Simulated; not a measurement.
**C₃H₁₃HfN₃O: a spread of methods and bases**

Aim: run C₃H₁₃HfN₃O under a spread of inputs, and see what each costs and gives.

Computed with an electronic-structure code, Gaussian basis. Level: the settings change from run to run.

1 further run of the same task is left out (it didn't finish).

### Step 1. The molecule

The geometry comes from an earlier relaxation with PBE0-D4 in a triple-zeta def2 set; it is a stationary point, not always the lowest conformer. Hf takes a core potential in def2 sets; no spin-orbit term is included.

SMILES `C[NH][Hf]([OH])([NH]C)[NH]C`, 21 atoms, charge 0, spin multiplicity 1.

Atoms are counted from 1 here; the program's logs count them from 0.

Bond lengths: C1–N2 1.447 Å, C1–H9 1.098 Å, C1–H10 1.098 Å, C1–H11 1.096 Å, N2–Hf3 2.045 Å, N2–H12 1.010 Å, Hf3–O4 1.947 Å, Hf3–N5 2.044 Å, Hf3–N7 2.047 Å, O4–H13 0.951 Å, N5–C6 1.448 Å, N5–H14 1.013 Å, C6–H15 1.093 Å, C6–H16 1.098 Å, C6–H17 1.098 Å, N7–C8 1.447 Å, N7–H18 1.011 Å, C8–H19 1.098 Å and more. Angles: N2–C1–H9 112.6°, N2–C1–H10 113.0°, N2–C1–H11 110.2°, H9–C1–H10 107.6°, H9–C1–H11 106.4°, H10–C1–H11 106.7°, C1–N2–Hf3 126.1°, C1–N2–H12 111.5°, Hf3–N2–H12 122.3°, N2–Hf3–O4 114.8°, N2–Hf3–N5 106.0°, N2–Hf3–N7 105.1°, O4–Hf3–N5 110.5°, O4–Hf3–N7 111.3°, N5–Hf3–N7 108.8°, Hf3–O4–H13 159.0°, Hf3–N5–C6 130.9°, Hf3–N5–H14 118.2° and more.

### Step 2. B2PLYP/ANO-RCC-VTZP

in.yaml

```yaml
crystal:
  periodic: [false, false, false]
  atoms:
    - {symbol: C, position_ang: [2.130917, -2.128640, -0.958209]}
    - {symbol: N, position_ang: [0.739723, -1.784644, -0.757589]}
    - {symbol: Hf, position_ang: [-0.030002, 0.106582, -0.641515]}
    - {symbol: O, position_ang: [0.407816, 1.259663, -2.148231]}
    - {symbol: N, position_ang: [-2.055338, -0.116872, -0.476516]}
    - {symbol: C, position_ang: [-2.908155, -0.204850, 0.689935]}
    - {symbol: N, position_ang: [0.696150, 0.869181, 1.113724]}
    - {symbol: C, position_ang: [0.829356, 2.254616, 1.509723]}
    - {symbol: H, position_ang: [2.529503, -2.759163, -0.152484]}
    - {symbol: H, position_ang: [2.310921, -2.650475, -1.907330]}
    - {symbol: H, position_ang: [2.745647, -1.221965, -0.975563]}
    - {symbol: H, position_ang: [0.154825, -2.608184, -0.733649]}
    - {symbol: H, position_ang: [0.817572, 1.546057, -2.957031]}
    - {symbol: H, position_ang: [-2.612819, -0.069335, -1.321485]}
    - {symbol: H, position_ang: [-2.296901, -0.199346, 1.595724]}
    - {symbol: H, position_ang: [-3.503355, -1.127373, 0.705914]}
    - {symbol: H, position_ang: [-3.606033, 0.639058, 0.768817]}
    - {symbol: H, position_ang: [1.068593, 0.248324, 1.819982]}
    - {symbol: H, position_ang: [0.254525, 2.491902, 2.414530]}
    - {symbol: H, position_ang: [0.455274, 2.909820, 0.717091]}
    - {symbol: H, position_ang: [1.871782, 2.545633, 1.694152]}
basis:
  gaussian: {orbitals: ANO-RCC-VTZP}
hamiltonian: {xc: {name: B2PLYP}}
output: {forces: true}
```

Started as:

```bash
$ dft run in.yaml --threads 4 --pin off --events-out ev --progress --plain --max-ram 66560MiB --backend cuda --devices 0, --max-vram 37GiB
```

Log:

```text
Functional definition: B2PLYP
  name "B2PLYP"
  cite "Grimme, J. Chem. Phys. 124, 034108 (2006) doi:10.1063/1.2148954"
  cite "Becke, Phys. Rev. A 38, 3098 (1988) doi:10.1103/PhysRevA.38.3098"
  cite "Lee, Yang & Parr, Phys. Rev. B 37, 785 (1988) doi:10.1103/PhysRevB.37.785"
  parameter a = 0.53
  parameter c = 0.27
  exchange = (1 - a)*b88_x + a*exact_x
  correlation = (1 - c)*lyp_c + c*(mp2_os + mp2_ss)
3231 factors; integrals over basis functions are off by at most 1.2e-3 eV
mean field evaluation 1: about -420128.5859 eV, gradient 1.1e2 eV
mean field evaluation 2: about -420128.8004 eV, gradient 1.1e2 eV
mean field evaluation 4: about -420148.5397 eV, gradient 3.0e1 eV
mean field evaluation 8: about -420149.1486 eV, gradient 3.0e-1 eV
mean field evaluation 16: about -420149.1663 eV, gradient 6.7e-4 eV
mean field -420149.16625137 eV, -15440.1970724046 hartree, gradient 4.5e-6 eV, S^2 0.000000; 0 other end points of the search recorded, 0 dependent functions left out
30 core orbitals not correlated: weight in the atoms' cores, before any rotation towards them, 1.000 or more for the frozen orbitals, at most 0.000 for the correlated occupied ones
reference -420149.16653877 eV, -15440.1970829662 hartree; 36, 36 occupied and 430, 430 virtual orbitals, 3231 factors
second order -89.16369983 eV of doubles, -0.00000000 eV of singles
the calculation of the forces begins
Total energy: -420173.24073773 eV, -15441.0817934597 hartree
Relativity: scalar
Atom 0 at     2.130917    -2.128640    -0.958209 Å, force     0.496931    -0.094133    -0.066765 eV/Å
Atom 1 at     0.739723    -1.784644    -0.757589 Å, force    -0.416703     0.332321     0.058178 eV/Å
Atom 2 at    -0.030002     0.106582    -0.641515 Å, force    -0.034025    -0.095119     0.088010 eV/Å
Atom 3 at     0.407816     1.259663    -2.148231 Å, force    -0.096840    -0.165505     0.270420 eV/Å
Atom 4 at    -2.055338    -0.116872    -0.476516 Å, force     0.465120     0.067995    -0.290172 eV/Å
Atom 5 at    -2.908155    -0.204850     0.689935 Å, force    -0.273827    -0.031599     0.424938 eV/Å
Atom 6 at     0.696150     0.869181     1.113724 Å, force    -0.116371    -0.411284    -0.331133 eV/Å
Atom 7 at     0.829356     2.254616     1.509723 Å, force     0.032921     0.495359     0.115244 eV/Å
Atom 8 at     2.529503    -2.759163    -0.152484 Å, force    -0.057123     0.067600    -0.091344 eV/Å
Atom 9 at     2.310921    -2.650475    -1.907330 Å, force    -0.033214     0.058040     0.109758 eV/Å
Atom 10 at     2.745647    -1.221965    -0.975563 Å, force    -0.083713    -0.097011     0.000307 eV/Å
Atom 11 at     0.154825    -2.608184    -0.733649 Å, force    -0.015583     0.028504    -0.000391 eV/Å
Atom 12 at     0.817572     1.546057    -2.957031 Å, force     0.039766     0.018928    -0.067829 eV/Å
Atom 13 at    -2.612819    -0.069335    -1.321485 Å, force     0.028712     0.001791    -0.008108 eV/Å
Atom 14 at    -2.296901    -0.199346     1.595724 Å, force    -0.068944    -0.005672    -0.114646 eV/Å
Atom 15 at    -3.503355    -1.127373     0.705914 Å, force     0.071823     0.106394    -0.014455 eV/Å
Atom 16 at    -3.606033     0.639058     0.768817 Å, force     0.079343    -0.095736    -0.022376 eV/Å
Atom 17 at     1.068593     0.248324     1.819982 Å, force    -0.007967    -0.015115    -0.022724 eV/Å
Atom 18 at     0.254525     2.491902     2.414530 Å, force     0.068536    -0.036407    -0.100413 eV/Å
Atom 19 at     0.455274     2.909820     0.717091 Å, force     0.039352    -0.084617     0.083066 eV/Å
Atom 20 at     1.871782     2.545633     1.694152 Å, force    -0.118195    -0.044738    -0.019565 eV/Å
Dipole moment:     0.063964    -0.090796    -0.072832 e Å
```

Run time: 79 s. Hardware: 1 × H100 (card shared with other runs) with 4 threads of AMD EPYC 7R13, shared host; peak host memory 6.4 GiB.

Largest force 0.552 eV/Å, dipole 0.64 D.

### Step 3. revPBE0/def2-mTZVP

This run has a point charge of 2.00 e beside it, D3(BJ) with three-body dispersion, the search for lower states set to off.

Edit in.yaml of step 2 so:

```diff
@@ -25,4 +25,5 @@
 basis:
-  gaussian: {orbitals: ANO-RCC-VTZP}
-hamiltonian: {xc: {name: B2PLYP}}
+  gaussian: {orbitals: def2-mTZVP, point_charges: [{charge: 2.00, position_ang: [7.209, 0.939, -0.121]}]}
+hamiltonian: {xc: {name: revPBE0}, dispersion: d3bjatm}
+scf: {lower_state_search: off}
 output: {forces: true}
```

Started as:

```bash
$ dft run in.yaml --threads 4 --pin off --events-out ev --progress --plain --max-ram 66560MiB --backend cpu
```

Log:

```text
Functional definition: revPBE0
  name "revPBE0"
  cite "Zhang & Yang, Phys. Rev. Lett. 80, 890 (1998) doi:10.1103/PhysRevLett.80.890"
  cite "Adamo & Barone, J. Chem. Phys. 110, 6158 (1999) doi:10.1063/1.478522"
  cite "Perdew, Burke & Ernzerhof, Phys. Rev. Lett. 77, 3865 (1996) doi:10.1103/PhysRevLett.77.3865"
  parameter a = 0.25
  parameter kappa = 1.245
  parameter beta = 0.06672455060314922
  exchange = (1 - a)*pbe_x(kappa = kappa, mu = beta*pi^2/3) + a*exact_x
  correlation = pbe_c(beta = beta)
these checks for a lower state are left out or cut short: stability, starts, cluster_reference, orbital_swaps, neighbouring_geometries, increment
2081 factors; integrals over basis functions are off by at most 1.2e-3 eV
mean field evaluation 1: about -11122.0402 eV, gradient 1.2e2 eV
mean field evaluation 2: about -11059.3767 eV, gradient 2.0e2 eV
mean field evaluation 4: about -11148.9257 eV, gradient 9.1e0 eV
mean field evaluation 8: about -11149.4250 eV, gradient 1.2e0 eV
mean field evaluation 16: about -11149.4281 eV, gradient 5.3e-4 eV
mean field -11149.42811528 eV, -409.7339258826 hartree, gradient 7.5e-6 eV, S^2 0.000000; 0 other end points of the search recorded, 0 dependent functions left out
the calculation of the forces begins
reference -11149.42817613 eV, -409.7339281190 hartree; 36, 36 occupied and 177, 177 virtual orbitals, 2081 factors
Total energy: -11150.36223913 eV, -409.7682543011 hartree
Atom 0 at     2.130917    -2.128640    -0.958209 Å, force    -0.223519    -0.246134    -0.025144 eV/Å
Atom 1 at     0.739723    -1.784644    -0.757589 Å, force     0.378718     0.009828     0.043401 eV/Å
Atom 2 at    -0.030002     0.106582    -0.641515 Å, force    -1.032053    -0.127014    -0.052239 eV/Å
Atom 3 at     0.407816     1.259663    -2.148231 Å, force     0.238833     0.189906     0.089696 eV/Å
Atom 4 at    -2.055338    -0.116872    -0.476516 Å, force     0.523926     0.005296    -0.149816 eV/Å
Atom 5 at    -2.908155    -0.204850     0.689935 Å, force    -0.179679    -0.010936     0.289342 eV/Å
Atom 6 at     0.696150     0.869181     1.113724 Å, force     0.505254     0.021839    -0.012705 eV/Å
Atom 7 at     0.829356     2.254616     1.509723 Å, force    -0.234089     0.096044     0.043720 eV/Å
Atom 8 at     2.529503    -2.759163    -0.152484 Å, force     0.034261    -0.080220     0.047901 eV/Å
Atom 9 at     2.310921    -2.650475    -1.907330 Å, force     0.036032    -0.017471    -0.016700 eV/Å
Atom 10 at     2.745647    -1.221965    -0.975563 Å, force     0.078933     0.235389    -0.023469 eV/Å
Atom 11 at     0.154825    -2.608184    -0.733649 Å, force    -0.047811    -0.113236    -0.018486 eV/Å
Atom 12 at     0.817572     1.546057    -2.957031 Å, force    -0.017413     0.014555    -0.292449 eV/Å
Atom 13 at    -2.612819    -0.069335    -1.321485 Å, force    -0.086064     0.015211    -0.116012 eV/Å
Atom 14 at    -2.296901    -0.199346     1.595724 Å, force    -0.011524    -0.008714     0.018493 eV/Å
Atom 15 at    -3.503355    -1.127373     0.705914 Å, force     0.042672     0.030962    -0.035286 eV/Å
Atom 16 at    -3.606033     0.639058     0.768817 Å, force     0.038556    -0.022291    -0.032251 eV/Å
Atom 17 at     1.068593     0.248324     1.819982 Å, force    -0.132687    -0.095416     0.175242 eV/Å
Atom 18 at     0.254525     2.491902     2.414530 Å, force     0.049518     0.010529    -0.030191 eV/Å
Atom 19 at     0.455274     2.909820     0.717091 Å, force     0.001512     0.008569     0.029499 eV/Å
Atom 20 at     1.871782     2.545633     1.694152 Å, force     0.141655     0.094413     0.062214 eV/Å
Dipole moment:    -0.496281    -0.157793    -0.091125 e Å
Checks for a lower state left out: stability, starts, cluster_reference, orbital_swaps, neighbouring_geometries, increment
```

It took 4.9 s on 4 threads of AMD EPYC 7R13, shared host.

Largest force 1.041 eV/Å, dipole 2.54 D.

### Step 4. PBE-QIDH/def2-mTZVP

This run has high accuracy.

Edit in.yaml of step 3 so:

```diff
@@ -25,5 +25,4 @@
 basis:
-  gaussian: {orbitals: def2-mTZVP, point_charges: [{charge: 2.00, position_ang: [7.209, 0.939, -0.121]}]}
-hamiltonian: {xc: {name: revPBE0}, dispersion: d3bjatm}
-scf: {lower_state_search: off}
-output: {forces: true}
+  gaussian: {orbitals: def2-mTZVP}
+hamiltonian: {xc: {name: PBE-QIDH}}
+accuracy: high
```

Same command.

Log:

```text
Functional definition: PBE-QIDH
  name "PBE-QIDH"
  cite "Brémond, Sancho-García, Pérez-Jiménez & Adamo, J. Chem. Phys. 141, 031101 (2014) doi:10.1063/1.4890314"
  cite "Perdew, Burke & Ernzerhof, Phys. Rev. Lett. 77, 3865 (1996) doi:10.1103/PhysRevLett.77.3865"
  parameter a = 3^(-1/3)
  parameter c = 1/3
  exchange = (1 - a)*pbe_x + a*exact_x
  correlation = (1 - c)*pbe_c + c*(mp2_os + mp2_ss)
4505 factors; integrals over basis functions are off by at most 9.6e-8 eV
mean field evaluation 1: about -11105.9431 eV, gradient 8.6e1 eV
mean field evaluation 2: about -11106.1003 eV, gradient 8.6e1 eV
mean field evaluation 4: about -11120.2130 eV, gradient 7.2e0 eV
mean field evaluation 8: about -11120.3418 eV, gradient 7.2e-1 eV
mean field evaluation 16: about -11120.3428 eV, gradient 4.3e-4 eV
mean field -11120.34277592 eV, -408.6650593760 hartree, gradient 6.5e-8 eV, S^2 0.000000; 0 other end points of the search recorded, 0 dependent functions left out
7 core orbitals not correlated: weight in the atoms' cores, before any rotation towards them, 1.000 or more for the frozen orbitals, at most 0.000 for the correlated occupied ones
reference -11120.34277781 eV, -408.6650594455 hartree; 29, 29 occupied and 177, 177 virtual orbitals, 4505 factors
second order -43.03845763 eV of doubles, -0.00000000 eV of singles
Total energy: -11134.68893036 eV, -409.1922708274 hartree
```

Run time: 23 s. Hardware: 4 threads of AMD EPYC 7R13, shared host.

### Step 5. wB97X-V/def2-SVPD

This run has atoms shaken by 0.08 Å, finite nuclei, the search for lower states set to light.

in.yaml

```yaml
crystal:
  periodic: [false, false, false]
  atoms:
    - {symbol: C, position_ang: [2.183524, -2.155317, -0.998865]}
    - {symbol: N, position_ang: [0.862835, -1.750072, -0.858792]}
    - {symbol: Hf, position_ang: [0.039665, 0.163491, -0.684329]}
    - {symbol: O, position_ang: [0.367706, 1.189936, -2.196255]}
    - {symbol: N, position_ang: [-2.091261, -0.090882, -0.389979]}
    - {symbol: C, position_ang: [-3.034626, -0.133615, 0.734613]}
    - {symbol: N, position_ang: [0.638659, 0.835844, 1.238407]}
    - {symbol: C, position_ang: [0.861886, 2.385686, 1.439205]}
    - {symbol: H, position_ang: [2.591309, -2.734249, -0.094290]}
    - {symbol: H, position_ang: [2.317133, -2.683293, -1.982512]}
    - {symbol: H, position_ang: [2.652606, -1.220824, -0.978135]}
    - {symbol: H, position_ang: [0.158108, -2.654365, -0.905110]}
    - {symbol: H, position_ang: [0.725121, 1.548886, -2.880028]}
    - {symbol: H, position_ang: [-2.576974, 0.013907, -1.411300]}
    - {symbol: H, position_ang: [-2.287886, -0.233781, 1.598886]}
    - {symbol: H, position_ang: [-3.543941, -1.232839, 0.651072]}
    - {symbol: H, position_ang: [-3.622405, 0.550763, 0.741141]}
    - {symbol: H, position_ang: [0.898147, 0.372370, 1.852472]}
    - {symbol: H, position_ang: [0.179589, 2.401893, 2.511554]}
    - {symbol: H, position_ang: [0.450854, 2.906615, 0.614676]}
    - {symbol: H, position_ang: [1.897852, 2.581175, 1.794459]}
basis:
  gaussian: {orbitals: def2-SVPD, nuclear_model: gaussian}
hamiltonian: {xc: {name: wB97X-V}}
scf: {lower_state_search: light}
```

Started as:

```bash
$ dft run in.yaml --threads 4 --pin off --events-out ev --progress --plain --max-ram 66560MiB --backend cuda --devices 0, --max-vram 37GiB
```

Log:

```text
Functional definition: wB97X-V
  name "wB97X-V"
  cite "Mardirossian & Head-Gordon, Phys. Chem. Chem. Phys. 16, 9904 (2014) doi:10.1039/C3CP54374A"
  cite "Becke, J. Chem. Phys. 107, 8554 (1997) doi:10.1063/1.475007"
  cite "Vydrov & Van Voorhis, J. Chem. Phys. 133, 244103 (2010) doi:10.1063/1.3521275"
  parameter omega = 0.3/bohr
  parameter cx = 0.167
  parameter cx1 = 0.603
  parameter cx2 = 1.194
  parameter css0 = 0.556
  parameter css1 = -0.257
  parameter cos0 = 1.219
  parameter cos1 = -1.850
  parameter b = 6.0
  parameter c = 0.01
  exchange = spin_sum(e_x_unif_sr(omega)*poly(b97_u_x, 1 - cx, cx1, cx2)) + cx*exact_x_sr(omega) + exact_x_lr(omega)
  correlation = spin_sum(e_c_pw_same_spin*poly(b97_u_same, css0, css1))
      + integral(e_c_pw_opposite_spin*poly(b97_u_opposite, cos0, cos1)) + vv10(b, c)
2372 factors; their error is unknown
925 factors; integrals over basis functions are off by at most 3.1e-6 eV
mean field evaluation 1: about -11119.4090 eV, gradient 8.8e1 eV
mean field evaluation 2: about -11114.7655 eV, gradient 1.0e2 eV
mean field evaluation 4: about -11135.3310 eV, gradient 2.5e0 eV
mean field evaluation 8: about -11135.3497 eV, gradient 7.4e-2 eV
mean field evaluation 16: about -11135.3194 eV, gradient 3.5e-4 eV
mean field -11135.31935637 eV, -409.2154385559 hartree, gradient 1.8e-5 eV, S^2 0.000000; 0 other end points of the search recorded, 0 dependent functions left out
reference -11135.31935264 eV, -409.2154384189 hartree; 36, 36 occupied and 246, 246 virtual orbitals, 2372 factors
Total energy: -11135.31935264 eV, -409.2154384189 hartree
```

It took 15 s on 1 × H100 (card shared with other runs) with 4 threads of AMD EPYC 7R13, shared host.

### Step 6. B97M-V/def2-mTZVPP

Set apart from the defaults: charge +1, multiplicity 2, the search for lower states set to light.

in.yaml

```yaml
crystal:
  periodic: [false, false, false]
  atoms:
    - {symbol: C, position_ang: [2.130917, -2.128640, -0.958209]}
    - {symbol: N, position_ang: [0.739723, -1.784644, -0.757589]}
    - {symbol: Hf, position_ang: [-0.030002, 0.106582, -0.641515]}
    - {symbol: O, position_ang: [0.407816, 1.259663, -2.148231]}
    - {symbol: N, position_ang: [-2.055338, -0.116872, -0.476516]}
    - {symbol: C, position_ang: [-2.908155, -0.204850, 0.689935]}
    - {symbol: N, position_ang: [0.696150, 0.869181, 1.113724]}
    - {symbol: C, position_ang: [0.829356, 2.254616, 1.509723]}
    - {symbol: H, position_ang: [2.529503, -2.759163, -0.152484]}
    - {symbol: H, position_ang: [2.310921, -2.650475, -1.907330]}
    - {symbol: H, position_ang: [2.745647, -1.221965, -0.975563]}
    - {symbol: H, position_ang: [0.154825, -2.608184, -0.733649]}
    - {symbol: H, position_ang: [0.817572, 1.546057, -2.957031]}
    - {symbol: H, position_ang: [-2.612819, -0.069335, -1.321485]}
    - {symbol: H, position_ang: [-2.296901, -0.199346, 1.595724]}
    - {symbol: H, position_ang: [-3.503355, -1.127373, 0.705914]}
    - {symbol: H, position_ang: [-3.606033, 0.639058, 0.768817]}
    - {symbol: H, position_ang: [1.068593, 0.248324, 1.819982]}
    - {symbol: H, position_ang: [0.254525, 2.491902, 2.414530]}
    - {symbol: H, position_ang: [0.455274, 2.909820, 0.717091]}
    - {symbol: H, position_ang: [1.871782, 2.545633, 1.694152]}
basis:
  gaussian: {orbitals: def2-mTZVPP}
total_charge: 1
magnetization: {spin_polarized: true, initial_magnetization: 1}
hamiltonian: {xc: {name: B97M-V}}
scf: {lower_state_search: light}
```

Started as:

```bash
$ dft run in.yaml --threads 4 --pin off --events-out ev --progress --plain --max-ram 66560MiB --backend cpu
```

Log:

```text
Functional definition: B97M-V
  name "B97M-V"
  cite "Mardirossian & Head-Gordon, J. Chem. Phys. 142, 074111 (2015) doi:10.1063/1.4907719"
  cite "Becke, J. Chem. Phys. 107, 8554 (1997) doi:10.1063/1.475007"
  cite "Vydrov & Van Voorhis, J. Chem. Phys. 133, 244103 (2010) doi:10.1063/1.3521275"
  # Of w^i u^j: cxij and so on, Table III.
  parameter cx00 = 1.000
  parameter cx01 = 1.308
  parameter cx02 = 1.901
  parameter cx10 = 0.416
  parameter cx11 = 3.070
  parameter css00 = 1.000
  parameter css02 = -1.855
  parameter css10 = -5.668
  parameter css32 = -20.497
  parameter css42 = -20.364
  parameter cos00 = 1.000
  parameter cos01 = 1.573
  parameter cos03 = -6.298
  parameter cos10 = 2.535
  parameter cos32 = -6.427
  parameter b = 6.0
  parameter c = 0.01
  gx(w, u) = cx00 + cx01*u + cx02*u^2 + (cx10 + cx11*u)*w
  gss(w, u) = css00 + css02*u^2 + css10*w + (css32*w^3 + css42*w^4)*u^2
  gos(w, u) = cos00 + cos01*u + cos03*u^3 + cos10*w + cos32*w^3*u^2
  exchange = spin_sum(e_x_unif_s*gx(b97_w, b97_u_x))
  correlation = spin_sum(e_c_pw_mod_same_spin*gss(b97_w, b97_u_same))
      + integral(e_c_pw_mod_opposite_spin*gos(b97_w_opposite, b97_u_opposite)) + vv10(b, c)
2247 factors; their error is unknown
mean field evaluation 1: about -11109.3192 eV, gradient 9.5e1 eV
mean field evaluation 2: about -10968.6695 eV, gradient 1.9e2 eV
mean field evaluation 4: about -11138.8546 eV, gradient 3.8e1 eV
mean field evaluation 8: about -11144.2610 eV, gradient 1.5e1 eV
mean field evaluation 16: about -11145.7210 eV, gradient 3.0e-1 eV
mean field evaluation 32: about -11145.6722 eV, gradient 4.3e-5 eV
mean field -11145.67216325 eV, -409.5958971916 hartree, gradient 4.3e-5 eV, S^2 0.759983; 4 other end points of the search recorded, 0 dependent functions left out
reference -11145.67223541 eV, -409.5958998432 hartree; 36, 35 occupied and 218, 219 virtual orbitals, 2247 factors
Total energy: -11145.67223541 eV, -409.5958998432 hartree
```

Run time: 73 s. Hardware: 4 threads of AMD EPYC 7R13, shared host.

⟨S²⟩ 0.760.

### Step 7. revPBE0/def2-mTZVP

Edit in.yaml of step 6 so:

```diff
@@ -25,6 +25,3 @@
 basis:
-  gaussian: {orbitals: def2-mTZVPP}
-total_charge: 1
-magnetization: {spin_polarized: true, initial_magnetization: 1}
-hamiltonian: {xc: {name: B97M-V}}
-scf: {lower_state_search: light}
+  gaussian: {orbitals: def2-mTZVP}
+hamiltonian: {xc: {name: revPBE0}}
```

The command is unchanged.

Log:

```text
Functional definition: revPBE0
  name "revPBE0"
  cite "Zhang & Yang, Phys. Rev. Lett. 80, 890 (1998) doi:10.1103/PhysRevLett.80.890"
  cite "Adamo & Barone, J. Chem. Phys. 110, 6158 (1999) doi:10.1063/1.478522"
  cite "Perdew, Burke & Ernzerhof, Phys. Rev. Lett. 77, 3865 (1996) doi:10.1103/PhysRevLett.77.3865"
  parameter a = 0.25
  parameter kappa = 1.245
  parameter beta = 0.06672455060314922
  exchange = (1 - a)*pbe_x(kappa = kappa, mu = beta*pi^2/3) + a*exact_x
  correlation = pbe_c(beta = beta)
2083 factors; their error is unknown
mean field evaluation 1: about -11122.2024 eV, gradient 1.2e2 eV
mean field evaluation 2: about -11060.0770 eV, gradient 2.0e2 eV
mean field evaluation 4: about -11149.1522 eV, gradient 7.6e0 eV
mean field evaluation 8: about -11149.2982 eV, gradient 1.3e-1 eV
mean field evaluation 16: about -11149.2516 eV, gradient 7.2e-4 eV
mean field -11149.25161185 eV, -409.7274395014 hartree, gradient 2.8e-5 eV, S^2 0.000000; 0 other end points of the search recorded, 0 dependent functions left out
reference -11149.25167454 eV, -409.7274418051 hartree; 36, 36 occupied and 177, 177 virtual orbitals, 2083 factors
Total energy: -11149.25167454 eV, -409.7274418051 hartree
```

It took 4.2 s on 4 threads of AMD EPYC 7R13, shared host.

(Continued in part 2 of 2.)
